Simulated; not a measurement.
# BiTe: restoring forces

Aim: deform BiTe (atom 2 (Te) moved by (0.057, 0.057, 0.000) Å) and compute stress, forces and field gradients with LAPW, PAW and all-electron datasets made for the crystal.

Computed with an electronic-structure code (DFT PBE, scalar-relativistic, unless a step's input says otherwise).

### 1 The structure to begin with

Symmetry: Fm-3m, No. 225, cubic system. Conventional cell: a = 6.470 Å, b = 6.470 Å, c = 6.470 Å, α = 90.00°, β = 90.00°, γ = 90.00°. Te (site symmetry m-3m) is surrounded by 6 Bi at 3.23 to 3.24 Å.

Coordinates:

```cif
data_structure
_symmetry_space_group_name_H-M 'P 1'
_symmetry_Int_Tables_number 1
_cell_length_a 4.5750
_cell_length_b 4.5750
_cell_length_c 4.5750
_cell_angle_alpha 60.000
_cell_angle_beta 60.000
_cell_angle_gamma 60.000
_cell_volume 67.71
loop_
_atom_site_label
_atom_site_type_symbol
_atom_site_fract_x
_atom_site_fract_y
_atom_site_fract_z
_atom_site_occupancy
Bi1 Bi 0.00000 0.00000 0.00000 1
Te1 Te 0.50000 0.50000 0.50000 1
```

Atoms are numbered in the order of the input: Bi1, Te2.

### 2 After the deformation

Space group Fm-3m before, Imm2 after.

### 3 Full-potential LAPW

The input, input.yaml:

```yaml
crystal:
  lattice:
    - [0.0, 3.235, 3.235]
    - [3.235, 0.0, 3.235]
    - [3.235, 3.235, 0.0]
  atoms:
    - { symbol: Bi, position: [0.0, 0.0, 0.0] }
    - { symbol: Te, position: [0.5, 0.5, 0.5174865533] }
kpoints:
  mp_grid: { grid: [10, 10, 10] }
scf:
  occupations: { method: fermi_dirac, width: 0.03 }
hamiltonian:
  xc: pbe
  pseudopotentials: { kind: all_electron, lapw: { basis_error: 0.00025 } }
output:
  forces: true
  stress: true
  eigenvalues: true
```

What it wrote:

```text
LAPW: plane waves up to 7.547 Å⁻¹, error target 2.5e-4 eV per atom; small_component_spin mean_spin; Te in spheres of 1.562 Å, 24 of its electrons in bands, Dirac shells []; Bi in spheres of 1.617 Å, 37 of its electrons in bands, Dirac shells []
Engine: dft
Pseudopotentials: kind: all_electron
Pseudopotential: Bi, LAPW, valence charge 37, Koelling and Harmon's equation, gaussian nucleus
Pseudopotential: Te, LAPW, valence charge 24, Koelling and Harmon's equation, gaussian nucleus
Functional definition: PBE
  parameter kappa = 0.804
  parameter beta = 0.06672455060314922
  exchange = pbe_x(kappa = kappa, mu = beta*pi^2/3)
  correlation = pbe_c(beta = beta)
Crystal: 2 atoms, lattice volume = 67.710 Å³
Basis set: ecut = 216.98546417797522 eV, 531 PW (Γ), exchange–correlation at level 2
Bands: 37, of which v1, the nominal top of the filled ones, is band 31 counted from 1 (30 counted from 0)
Symmetry: 4 space group operations
Space group: Imm2 (ITA 44), of the structure as read, at distance tolerance 4.1e-5 Å
k-points: 171 of 1000 (time reversal used)
Non-local potential: Bi, projectors of the file, none
Non-local potential: Te, projectors of the file, none
Initial density: superposition of atomic densities (chi_scale 0.1, normalization cell, long waves kept (reshape's long-wave potential 0.00 eV rms))
Initial wavefunctions: plane waves of lowest kinetic energy (no species holds an atomic orbital)
Functional: x = pbe(κ = 0.804, μ = 0.2195149727645171), c = pbe(β = 0.06672455060314922)
iter 1 solved again at ethr=2.18e-4 eV; its pass at ethr=1.00e-1 eV (dr2=1.33e-1 eV) is discarded
SCF iter   1: F=—  HF=-770590.503377 eV  |F-HF|=—  |Δ(HF+E_count)|=         —  Δρ=1.00e-2  dr2=1.33e-1  ethr=2.18e-4  ⟨swp⟩=2.9  Hψ=39900  notcnv=0
preconditioner: auto → LDOS  [metal: Δε(μ)=0.002 eV  Ē_g=10.945 eV  σ=0.030 eV  W_gap=0.02  n_scr=14 (ndim 8)  ℏωp=15.0 eV  f_vac=0.101  D(μ)=1.56/eV (n_scr^D=14)  β→1.0]
iter 2 solved again at ethr=4.26e-6 eV; its pass at ethr=2.18e-4 eV (dr2=2.60e-3 eV) is discarded
SCF iter   2: F=—  HF=-770590.476336 eV  |F-HF|=—  |Δ(HF+E_count)|=   2.70e-2  Δρ=2.05e-3  dr2=2.60e-3  ethr=4.26e-6  ⟨swp⟩=2.0  Hψ=32613  notcnv=0  defer=1
SCF iter   3: F=—  HF=-770590.480539 eV  |F-HF|=—  |Δ(HF+E_count)|=   4.20e-3  Δρ=4.49e-4  dr2=1.80e-4  ethr=4.25e-6  ⟨swp⟩=3.0  Hψ=19935  notcnv=0
SCF iter   4: F=—  HF=-770590.478505 eV  |F-HF|=—  |Δ(HF+E_count)|=   2.03e-3  Δρ=2.70e-4  dr2=3.32e-5  ethr=2.94e-7  ⟨swp⟩=2.9  Hψ=18972  notcnv=0
SCF iter   5: F=—  HF=-770590.478536 eV  |F-HF|=—  |Δ(HF+E_count)|=   3.14e-5  Δρ=6.20e-5  dr2=2.01e-6  ethr=5.44e-8  ⟨swp⟩=3.0  Hψ=19522  notcnv=0
SCF iter   6: F=—  HF=-770590.478536 eV  |F-HF|=—  |Δ(HF+E_count)|=   1.56e-7  Δρ=1.55e-5  dr2=1.71e-7  ethr=3.30e-9  ⟨swp⟩=3.0  Hψ=19525  notcnv=0
SCF iter   7: F=-770590.478537 eV  HF=-770590.478537 eV  |F-HF|=2.56e-9  |Δ(HF+E_count)|=   1.98e-7  Δρ=5.60e-6  dr2=2.39e-8  ethr=2.81e-10  ⟨swp⟩=3.0  Hψ=19397  notcnv=0
SCF 1 converged in 7 iterations: F = -770590.478537 eV  dr2 = 2.39e-8
SCF converged after 7 iterations
Free energy (F): -770590.478537 eV
Harris-Foulkes:  -770590.478537 eV  (|F-HF|=2.56e-9)
Internal energy: -770590.473661 eV  (E = F + TS)
E sigma→0 (E₀):  -770590.476099 eV
Entropy (-TS):   -0.004876 eV (-2.438 meV/atom)
Fermi energy:    12.722929 eV
--- Per-component energies (eV) ---
  E_band       = -3810.978078
  E_kinetic    = 873290.769914
  E_xc         = -15596.493912
  E_electrostatic = -1628284.749664  (all electrons and nuclei)
  E_smearing   = -0.004876  (= −TS)
  E_closure    = 0.000000  (closes the sum)
  E_atoms      = -770583.342690  (free atoms, spherical and without spin; not in F)
  Σ components = -770590.478537   (vs F -770590.478537, Δ=0.00e0)
  Basis errors (estimates in eV, not in F): energy 9.2e-5 per atom: plane waves 8.6e-5 (4.7e-5 summed), levels above the bands 1.2e-97, relativity 9.2e-9, radial functions 5.9e-6, core shells 6.2e-9; eigenvalues (radial functions only) 7.6e-7; not estimated: angular momenta, meshes, grids; target (lapw.basis_error) 2.5e-4; muffin-tin radii Te 1.562 Å, Bi 1.617 Å
--- Forces (eV/Å), atoms counted from 1 ---
  atom   1  Bi     0.14377306     0.14377306     0.00000000
  atom   2  Te    -0.14376697    -0.14376697     0.00000000
  max |Σ_I F_I| component: 6.09e-6 eV/Å
--- Stress (GPa, compression-positive) ---
        0.949119      -0.073678       0.000000
       -0.073678       0.949119       0.000000
        0.000000       0.000000       0.863800
  P = ⅓ Tr σ = 0.9207 GPa (9.207 kbar)
--- Band table (eV; the first three rows and the last of 171) ---
  k-point 0: bands = ["-147.1817", "-140.8137", "-135.9430", "-135.9419", "-135.9416", "-135.9414", "-135.9405", "-135.9405", "-135.9402", "-97.2205", "-97.2194", "-97.2194", "-79.0702", "-79.0687", "-79.0684", "-24.5471", "-24.5465", "-24.5456", "-24.5454", "-24.5447", "-10.4390", "-10.4376", "-10.4351", "-10.4351", "-10.4336", "-0.8034", "4.6089", "10.1623", "10.1810", "10.1847", "14.8473", "14.8532", "14.8844", "17.4113", "17.4366", "17.4410", "18.8377"]
  k-point 1: bands = ["-147.1817", "-140.8137", "-135.9430", "-135.9419", "-135.9416", "-135.9414", "-135.9405", "-135.9405", "-135.9402", "-97.2205", "-97.2194", "-97.2194", "-79.0702", "-79.0687", "-79.0684", "-24.5471", "-24.5465", "-24.5456", "-24.5453", "-24.5446", "-10.4394", "-10.4381", "-10.4346", "-10.4346", "-10.4333", "-0.7143", "4.3845", "10.1905", "10.2115", "10.2745", "14.4245", "14.5108", "14.5324", "17.2945", "17.5917", "17.6100", "19.4461"]
  k-point 2: bands = ["-147.1817", "-140.8137", "-135.9430", "-135.9419", "-135.9416", "-135.9414", "-135.9405", "-135.9405", "-135.9402", "-97.2205", "-97.2194", "-97.2194", "-79.0702", "-79.0687", "-79.0684", "-24.5470", "-24.5465", "-24.5455", "-24.5452", "-24.5446", "-10.4407", "-10.4395", "-10.4338", "-10.4330", "-10.4319", "-0.4495", "3.7958", "10.2804", "10.3030", "10.4856", "13.6084", "13.7705", "13.7877", "17.3515", "18.1125", "18.1210", "20.7836"]
  k-point 170: bands = ["-147.1817", "-140.8137", "-135.9430", "-135.9419", "-135.9416", "-135.9414", "-135.9405", "-135.9405", "-135.9402", "-97.2205", "-97.2194", "-97.2194", "-79.0702", "-79.0687", "-79.0684", "-24.5468", "-24.5467", "-24.5456", "-24.5448", "-24.5439", "-10.4521", "-10.4388", "-10.4346", "-10.4248", "-10.4234", "0.9495", "2.7878", "7.0661", "8.6993", "8.7225", "14.9014", "16.3213", "16.3845", "17.6792", "21.5238", "22.0920", "22.3327"]
```

It took 2.1 min on 1 thread, shared host.

Read from it: pressure 0.92 GPa; no gap; largest force 0.203 eV/Å.

### 4 Frozen-core PAW

input.yaml, as its differences from that of step 3:

```diff
@@ -14,3 +14,3 @@
   xc: pbe
-  pseudopotentials: { kind: all_electron, lapw: { basis_error: 0.00025 } }
+  pseudopotentials: { kind: paw }
 output:
@@ -19 +19,2 @@
   eigenvalues: true
+  efg: { contact_densities: true }
```

What it wrote:

```text
Te, Bi: output.efg is read without spin–orbit coupling, which moves field gradients at and beside such atoms by some per cent and up to a factor of two; PAW files take it under magnetization.noncollinear and magnetization.spin_orbit
[... 1 set-up line as earlier in the session ...]
Pseudopotentials: kind: paw
Pseudopotential: Bi, paw, valence charge 15, recommended cutoff 420 eV (normal)
Pseudopotential: Te, paw, valence charge 16, recommended cutoff 420 eV (normal)
[... 5 set-up lines as earlier in the session ...]
Crystal: 2 atoms, lattice volume = 67.710 Å³
Basis set: ecut = 420 eV, 1363 PW (Γ), exchange–correlation on 64×64×64 points (8 copies of the dense FFT grid, shifted against one another)
Bands: 20, of which v1, the nominal top of the filled ones, is band 16 counted from 1 (15 counted from 0)
[... 2 set-up lines as earlier in the session ...]
k-points: 171 of 1000 (time reversal used)
Non-local potential: Bi, projectors of the file, l = 0: 2, l = 1: 2, l = 2: 2, l = 3: 2
Non-local potential: Te, projectors of the file, l = 0: 2, l = 1: 2, l = 2: 2, l = 3: 2
PAW form: soft (Blöchl's): semilocal exchange-correlation on the pseudo side does not see the compensation charge
PAW one-centre angular grid: Bi, 590 points (default); XC on 64 Gauss nodes
PAW one-centre angular grid: Te, 590 points (default); XC on 64 Gauss nodes
Initial density: superposition of atomic densities (neutral atoms: chi_scale 0, normalization atom), corrected by the library's trained network
Initial wavefunctions: pseudopotential atomic-orbital guess
[... 1 set-up line as earlier in the session ...]
SCF iter   1: F=—  HF=-19376.643649 eV  |F-HF|=—  |Δ(HF+E_count)|=         —  Δρ=9.24e-4  dr2=9.70e-4  ethr=1.77e-3  ⟨swp⟩=6.8  Hψ=18162  notcnv=0
preconditioner: auto → LDOS  [metal: Δε(μ)=0.005 eV  Ē_g=9.474 eV  σ=0.030 eV  W_gap=0.04  n_scr=14 (ndim 8)  ℏωp=15.0 eV  f_vac=0.012  D(μ)=1.73/eV (n_scr^D=14)  β→1.0]
SCF iter   2: F=—  HF=-19376.642152 eV  |F-HF|=—  |Δ(HF+E_count)|=   1.50e-3  Δρ=6.53e-4  dr2=2.35e-4  ethr=3.13e-6  ⟨swp⟩=2.5  Hψ=8554  notcnv=0  defer=62
preconditioner: auto → Kerker (q_TF=auto, 2.395 Å⁻¹)  [metal: Δε(μ)=0.005 eV  Ē_g=9.473 eV  σ=0.030 eV  W_gap=0.04  n_scr=14 (ndim 8)  ℏωp=15.0 eV  f_vac=0.010  D(μ)=1.72/eV (n_scr^D=14)  β→0.5]
SCF iter   3: F=—  HF=-19376.642044 eV  |F-HF|=—  |Δ(HF+E_count)|=   1.08e-4  Δρ=2.23e-4  dr2=3.32e-5  ethr=7.57e-7  ⟨swp⟩=2.0  Hψ=6000  notcnv=0  defer=62
SCF iter   4: F=—  HF=-19376.642040 eV  |F-HF|=—  |Δ(HF+E_count)|=   3.32e-6  Δρ=5.92e-5  dr2=2.74e-6  ethr=1.07e-7  ⟨swp⟩=2.0  Hψ=5158  notcnv=0  defer=62
SCF iter   5: F=—  HF=-19376.642040 eV  |F-HF|=—  |Δ(HF+E_count)|=   2.25e-7  Δρ=2.26e-5  dr2=4.14e-7  ethr=8.83e-9  ⟨swp⟩=2.1  Hψ=5136  notcnv=0  defer=62
SCF iter   6: F=-19376.642040 eV  HF=-19376.642040 eV  |F-HF|=1.55e-8  |Δ(HF+E_count)|=   9.80e-8  Δρ=8.72e-6  dr2=4.92e-8  ethr=3.23e-10  ⟨swp⟩=7.9  Hψ=17767  notcnv=0
SCF 1 converged in 6 iterations: F = -19376.642040 eV  dr2 = 4.92e-8
SCF converged after 6 iterations
Free energy (F): -19376.642040 eV
Harris-Foulkes:  -19376.642040 eV  (|F-HF|=1.55e-8)
Internal energy: -19376.637165 eV  (E = F + TS)
E sigma→0 (E₀):  -19376.639603 eV
Entropy (-TS):   -0.004875 eV (-2.438 meV/atom)
Fermi energy:    9.823865 eV
--- Per-component energies (eV) ---
  E_band       = -363.929289
  E_kinetic    = 481.835214
  E_local      = -2762.707105  (includes V_loc(G=0)·N_el)
  E_nonlocal   = 249.898973
  E_hartree    = 1290.383703
  E_xc         = -275.579573
  E_vxc        = -248.276900  (∫ρ·V_xc dr)
  E_paw        = -15324.995863  (= ΣΔE_a)
  E_vpaw       = -665.448700  (= ΣTr[D̂ρ^β])
  E_aug_tail   = -0.000611  (compensation charges beyond the density's cutoff)
  E_ewald      = -3035.471903
  E_smearing   = -0.004875  (= −TS)
  E_closure    = 0.000000  (closes the sum)
  Σ components = -19376.642040   (vs F -19376.642040, Δ=0.00e0)
--- Forces (eV/Å), atoms counted from 1 ---
  atom   1  Bi     0.14367937     0.14367937     0.00000000
  atom   2  Te    -0.14367353    -0.14367353     0.00000000
  max |Σ_I F_I| component: 5.84e-6 eV/Å
--- Stress (GPa, compression-positive) ---
        0.936376      -0.073457      -0.000000
       -0.073457       0.936376       0.000000
       -0.000000       0.000000       0.850769
  P = ⅓ Tr σ = 0.9078 GPa (9.078 kbar)
--- PAW observables at the nuclei: V_zz in 10²¹ V/m², potentials from the cell's mean, atoms counted from 1 ---
  atom   1  Bi V_zz =    +0.900418   η = 0.1150   by run symmetry: allowed
            electrostatic potential = -17829.662922 V   contact ρ = 17906493.707365 e/Å³
  atom   2  Te V_zz =    +0.333024   η = 0.0904   by run symmetry: allowed
            electrostatic potential = -8649.074689 V   contact ρ = 1468770.053266 e/Å³
--- Band table (eV; the first three rows and the last of 171) ---
  k-point 0: bands = ["-27.4458", "-27.4453", "-27.4444", "-27.4440", "-27.4434", "-13.3363", "-13.3349", "-13.3325", "-13.3323", "-13.3308", "-3.7028", "1.7092", "7.2630", "7.2818", "7.2855", "11.9480", "11.9540", "11.9851", "14.5124", "14.5377"]
  k-point 1: bands = ["-27.4458", "-27.4453", "-27.4444", "-27.4440", "-27.4433", "-13.3367", "-13.3354", "-13.3319", "-13.3318", "-13.3305", "-3.6137", "1.4849", "7.2913", "7.3123", "7.3753", "11.5253", "11.6116", "11.6331", "14.3956", "14.6928"]
  k-point 2: bands = ["-27.4458", "-27.4453", "-27.4442", "-27.4438", "-27.4432", "-13.3380", "-13.3368", "-13.3310", "-13.3303", "-13.3291", "-3.3489", "0.8961", "7.3811", "7.4037", "7.5863", "10.7093", "10.8713", "10.8885", "14.4525", "15.2138"]
  k-point 170: bands = ["-27.4455", "-27.4454", "-27.4443", "-27.4436", "-27.4425", "-13.3493", "-13.3362", "-13.3318", "-13.3222", "-13.3205", "-1.9501", "-0.1118", "4.1666", "5.8000", "5.8233", "12.0019", "13.4215", "13.4847", "14.7784", "18.6268"]
```

It took 25 s on 1 thread, shared host.

In short: pressure 0.91 GPa; no gap; largest force 0.203 eV/Å; Vzz Bi1 0.90 (η = 0.12), Te2 0.33 (η = 0.09) (10²¹ V/m²).

[end of part 1 of 2]
